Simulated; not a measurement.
# BrH₃NOSi radical: reading failed and doubtful runs

Aim: try 3 inputs for BrH₃NOSi radical as typed, read how each ends, and find what has to change.

Computed with an electronic-structure code, Gaussian basis. Level: the settings change from run to run.

### 1 The geometry

The structure was relaxed beforehand with PBE0-D4 in a triple-zeta def2 set.

SMILES `N[Si](O)Br`, 7 atoms, charge 0, spin multiplicity 2.

Atoms are counted from 1 here; the program's logs count them from 0.

Bond lengths: N1–Si2 1.700 Å, N1–H5 1.008 Å, N1–H6 1.006 Å, Si2–O3 1.644 Å, Si2–Br4 2.253 Å, O3–H7 0.959 Å. Angles: Si2–N1–H5 120.3°, Si2–N1–H6 121.3°, H5–N1–H6 113.0°, N1–Si2–O3 104.1°, N1–Si2–Br4 107.5°, O3–Si2–Br4 113.6°, Si2–O3–H7 116.4°.

### 2 Try 1

in.yaml

```yaml
crystal:
  periodic: [false, false, false]
  atoms:
    - {symbol: N, position_ang: [-0.457105, 1.090430, -0.258860]}
    - {symbol: Si, position_ang: [0.156315, -0.266008, 0.562279]}
    - {symbol: O, position_ang: [1.247030, -0.909235, -0.485648]}
    - {symbol: Br, position_ang: [-1.579809, -1.631284, 1.006830]}
    - {symbol: H, position_ang: [0.156904, 1.675612, -0.802929]}
    - {symbol: H, position_ang: [-1.272326, 1.577455, 0.073706]}
    - {symbol: H, position_ang: [1.810192, -1.604968, -0.140977]}
basis:
  gaussian: {orbitals: "6-31G*", fitting: {mean_field: def2-universal-jkfit}, point_charges: [{charge: -1.00, position_ang: [6.771, 0.868, -0.991]}]}
magnetization: {spin_polarized: true, initial_magnetization: 3}
hamiltonian: {xc: {name: wB97M-V}, dispersion: d4}
scf: {lower_state_search: light}
output: {forces: true}
```

Command:

```sh
$ dft run in.yaml --threads 4 --pin off --events-out ev --progress --plain --max-ram 10444MiB
```

Output:

```text
Error: invalid value for `hamiltonian.dispersion`: no damping is tabulated for this functional; type it, or the functional that lends it
```

Run time: 0.05 s. Hardware: 4 threads of Arm Neoverse V1, shared host.

**Diagnosis.** Refused before any calculation. The dispersion term doesn't go with the functional. It also asks for charge 0 and multiplicity 4, another species or state than the molecule above. To mend it, leave the dispersion key out, since this functional holds its own nonlocal correlation, and remove the point charge, and set charge and spin to those of the species named.

### 3 Try 2

in.yaml

```yaml
crystal:
  periodic: [false, false, false]
  atoms:
    - {symbol: N, position_ang: [-0.335344, 0.997776, -0.254820]}
    - {symbol: Si, position_ang: [0.194664, -0.309787, 0.678843]}
    - {symbol: O, position_ang: [1.260313, -0.852497, -0.524962]}
    - {symbol: Br, position_ang: [-1.383709, -1.588351, 1.121517]}
    - {symbol: H, position_ang: [0.131231, 1.694805, -0.832411]}
    - {symbol: H, position_ang: [-1.207300, 1.729686, 0.039710]}
    - {symbol: H, position_ang: [1.799673, -1.373688, -0.024364]}
basis:
  gaussian: {orbitals: aug-cc-pVTZ}
magnetization: {spin_polarized: true, initial_magnetization: 1}
hamiltonian: {xc: {name: CAM-B3LYP}}
scf: {lower_state_search: full}
relax: {f_tol: 0.001, max_steps: 2}
output: {forces: true}
```

Launched as before.

Output:

```text
Functional definition: CAM-B3LYP
  name "CAM-B3LYP"
  cite "Yanai, Tew & Handy, Chem. Phys. Lett. 393, 51 (2004) doi:10.1016/j.cplett.2004.06.011"
  cite "Iikura, Tsuneda, Yanai & Hirao, J. Chem. Phys. 115, 3540 (2001) doi:10.1063/1.1383587"
  cite "Becke, Phys. Rev. A 38, 3098 (1988) doi:10.1103/PhysRevA.38.3098"
  cite "Lee, Yang & Parr, Phys. Rev. B 37, 785 (1988) doi:10.1103/PhysRevB.37.785"
  cite "Vosko, Wilk & Nusair, Can. J. Phys. 58, 1200 (1980) doi:10.1139/p80-159"
  parameter alpha = 0.19
  parameter beta = 0.46
  parameter omega = 0.33/bohr
  parameter ac = 0.81
  # Exact exchange under (alpha + beta erf(omega r))/r, Becke's under what is left of 1/r.
  exchange = (1 - alpha - beta)*b88_x + beta*b88_x_sr(omega) + alpha*exact_x + beta*exact_x_lr(omega)
  correlation = (1 - ac)*vwn5_c + ac*lyp_c
1424 factors; their error is unknown
534 factors; integrals over basis functions are off by at most 3.0e-6 eV
mean field evaluation 1: about -81505.0730 eV, gradient 5.6e1 eV
mean field evaluation 2: about -81489.2067 eV, gradient 8.3e1 eV
mean field evaluation 4: about -81516.0880 eV, gradient 3.3e0 eV
mean field evaluation 8: about -81516.1319 eV, gradient 8.1e-2 eV
mean field evaluation 16: about -81516.3071 eV, gradient 2.2e-4 eV
mean field evaluation 32: about -81516.1249 eV, gradient 8.6e-1 eV
mean field evaluation 64: about -81516.3071 eV, gradient 3.6e-3 eV
mean field -81516.30712800 eV, -2995.6690332163 hartree, gradient 2.9e-5 eV, S^2 0.753035; 3 other end points of the search recorded, 0 dependent functions left out
the calculation of the forces begins
reference -81516.30726369 eV, -2995.6690382031 hartree; 34, 33 occupied and 236, 237 virtual orbitals, 1424 factors
relax step   1: F+E_penalty+E_count = -81516.30712800 eV  Δ(F+E_penalty+E_count) = +0.000e0 eV  max|allowed force component| = 5.137e0 eV/Å  Δτ_max = 0.0000 Å  (102 SCF iters, accepted)
these checks for a lower state are left out or cut short: starts, cluster_reference, orbital_swaps, neighbouring_geometries, increment
1424 factors; their error is unknown
534 factors; integrals over basis functions are off by at most 3.5e-6 eV
mean field evaluation 96: about -81517.4207 eV, gradient 1.9e-1 eV
mean field -81517.42078554 eV, -2995.7099593761 hartree, gradient 1.1e-5 eV, S^2 0.753454; 0 other end points of the search recorded, 0 dependent functions left out
the calculation of the forces begins
reference -81517.42092275 eV, -2995.7099644185 hartree; 34, 33 occupied and 236, 237 virtual orbitals, 1424 factors
relax step   2: F+E_penalty+E_count = -81517.42078554 eV  Δ(F+E_penalty+E_count) = -1.114e0 eV  max|allowed force component| = 2.255e0 eV/Å  Δτ_max = 0.1149 Å  (46 SCF iters, accepted)
Error: geometry relaxation did not converge after 2 steps: max|allowed force component| = 2.26e0 eV/Å (threshold 1.0e-3). Raise `relax.max_steps` over both its present limit and 2, loosen `relax.f_tol`, or start from a geometry closer to equilibrium. Where this run's directory can be resumed (`checkpoint.write`), a resume goes on for up to `relax.max_steps` more
```

Wall time 49 s (4 threads of Arm Neoverse V1, shared host); peak memory 1.5 GiB.

Diagnosis: The run did not converge. The relaxation is allowed too few steps for its threshold. The start was also shaken off the relaxed geometry, so there is far to go. To mend it, raise relax.max_steps.

### 4 Try 3

in.yaml

```yaml
crystal:
  periodic: [false, false, false]
  atoms:
    - {symbol: N, position_ang: [-0.457105, 1.090430, -0.258860]}
    - {symbol: Si, position_ang: [0.156315, -0.266008, 0.562279]}
    - {symbol: O, position_ang: [1.247030, -0.909235, -0.485648]}
    - {symbol: Br, position_ang: [-1.579809, -1.631284, 1.006830]}
    - {symbol: H, position_ang: [0.156904, 1.675612, -0.802929]}
    - {symbol: H, position_ang: [-1.272326, 1.577455, 0.073706]}
    - {symbol: H, position_ang: [1.810192, -1.604968, -0.140977]}
basis:
  gaussian: {orbitals: ANO-RCC-VTZP}
magnetization: {spin_polarized: true, initial_magnetization: 2}
hamiltonian: {xc: {name: LC-wPBE}}
output: {forces: true}
```

Launched as before.

Output:

```text
Error: a molecule whose nuclei and cores have a total charge of 67 cannot have a net charge of 0 together with 2 unpaired electrons
```

Run time: 0.05 s. Hardware: 4 threads of Arm Neoverse V1, shared host.

Diagnosis: The program refused the input. The number of unpaired electrons doesn't fit the electron count. Cure: make charge and initial_magnetization agree: an even electron count takes an even number of unpaired electrons.

### 5 How the tries ended

```
try                  level          ended                                                            cause    time
  1         wB97M-V/6-31G*        refused               the dispersion term doesn't go with the functional  0.05 s
  2  CAM-B3LYP/aug-cc-pVTZ  not converged        the relaxation is allowed too few steps for its threshold    49 s
  3   LC-wPBE/ANO-RCC-VTZP        refused  the number of unpaired electrons doesn't fit the electron count  0.05 s
```

**Reading.** 2 refused, 1 not converged. A refusal costs next to no computing time.
